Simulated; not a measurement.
# RbGe: a test of stability by relaxation

Aim: for RbGe, relax the cell and break the symmetry and see whether a relaxation comes back.

Program: an electronic-structure code. Level of theory: DFT PBE, scalar-relativistic, plane waves, PAW. These are calculated values, not measurements.

## 1. Starting point

Symmetry: Fm-3m, No. 225, cubic system. Conventional cell: a = 7.186 Å, b = 7.186 Å, c = 7.186 Å, α = 90.00°, β = 90.00°, γ = 90.00°. Rb (site symmetry m-3m) has 6 Ge at 3.59 Å as nearest neighbours. Around Ge (site symmetry m-3m) lie 6 Rb at 3.59 Å.

Structure file:

```
CELL_PARAMETERS angstrom
0.00000 3.59307 3.59307
3.59307 0.00000 3.59307
3.59307 3.59307 0.00000
ATOMIC_POSITIONS crystal
Rb 0.00000 0.00000 0.00000
Ge 0.50000 0.50000 0.50000
```

Source of the structure: the Materials Project (structure only).

## 2. Probe: one point at the start

Contents of input.yaml:

```yaml
crystal:
  lattice:
    - [0.0, 3.593072, 3.593072]
    - [3.593072, 0.0, 3.593072]
    - [3.593072, 3.593072, 0.0]
  atoms:
    - { symbol: Rb, position: [0.0, 0.0, 0.0] }
    - { symbol: Ge, position: [0.5, 0.5, 0.5], spin: 1.0 }
basis:
  ecutwfc: 420
kpoints:
  mp_grid: { grid: [4, 4, 4] }
hamiltonian:
  xc: pbe
scf:
  occupations: { method: gaussian, width: 0.1 }
  lower_state_search: "off"
output:
  forces: true
  stress: true
  eigenvalues: true
  populations: true
magnetization:
  spin_polarized: true
```

Run with:

```sh
$ dft run input.yaml --threads 1 --pin off --max-ram 2560MiB --backend cpu --events-out ev --progress --plain --runs-dir out
```

Standard output (excerpt; [...] marks lines left out):

```text
[...]
SCF converged after 30 iterations
Magnetization: 1.7378 μB (12.3689 up, 10.6311 down)
Absolute magnetization: 1.7410 μB (∫|ρ↑−ρ↓|, with the PAW one-centre terms)
Spin contamination: 0.0020 ħ² per cell (⟨S²⟩ above its minimum at these occupations)
Per-site moments (μB) at R_I (Å): [(0.09565161798176984, 1.4821422), (1.0431259188503215, 1.4821422)]
Free energy (F): -7560.685864 eV
[...]
E sigma→0 (E₀):  -7560.678976 eV
Entropy (-TS):   -0.013777 eV (-6.889 meV/atom)
Fermi energy:    3.113125 eV
[...]
--- Forces (eV/Å), atoms counted from 1 ---
  atom   1  Rb    -0.00000000     0.00000000    -0.00000000
  atom   2  Ge     0.00000000    -0.00000000    -0.00000000
[...]
--- Stress (GPa, compression-positive) ---
        0.286587      -0.000000       0.000000
       -0.000000       0.286587       0.000000
        0.000000      -0.000000       0.286587
  P = ⅓ Tr σ = 0.2866 GPa (2.866 kbar)
--- Band table (eV; the first three rows and the last of 16) ---
  k-point 0 ↑: bands = ["-23.8824", "-21.2681", "-21.2681", "-21.2644", "-21.2644", "-21.2644", "-7.9776", "-7.9776", "-7.9776", "-4.9426", "3.6699", "3.6699", "3.6699", "5.5842", "7.3165", "7.3165"]
[...]
--- Löwdin populations: 2 sites ---
  site symbol       q [e]    m [muB]
     0     Rb      8.3622     0.0353
     1     Ge     14.5852     1.6689
  spilling = 0.002284 (of n_electrons = 23.000000)
```

It took 5.4 s on 1 thread of Arm Neoverse V1, shared host; peak memory 0.32 GiB.

Site by site:

```
atom  moment in the atom's sphere (μB)  Löwdin electrons
 Rb1                              0.10              8.36
 Ge2                              1.04             14.59
```

Read-out: pressure 0.3 GPa, largest force 0.00 eV/Å, gap on this mesh none (metal). By this gap the next run takes a mesh of 10×10×10.

(Continued in part 2 of 4.)
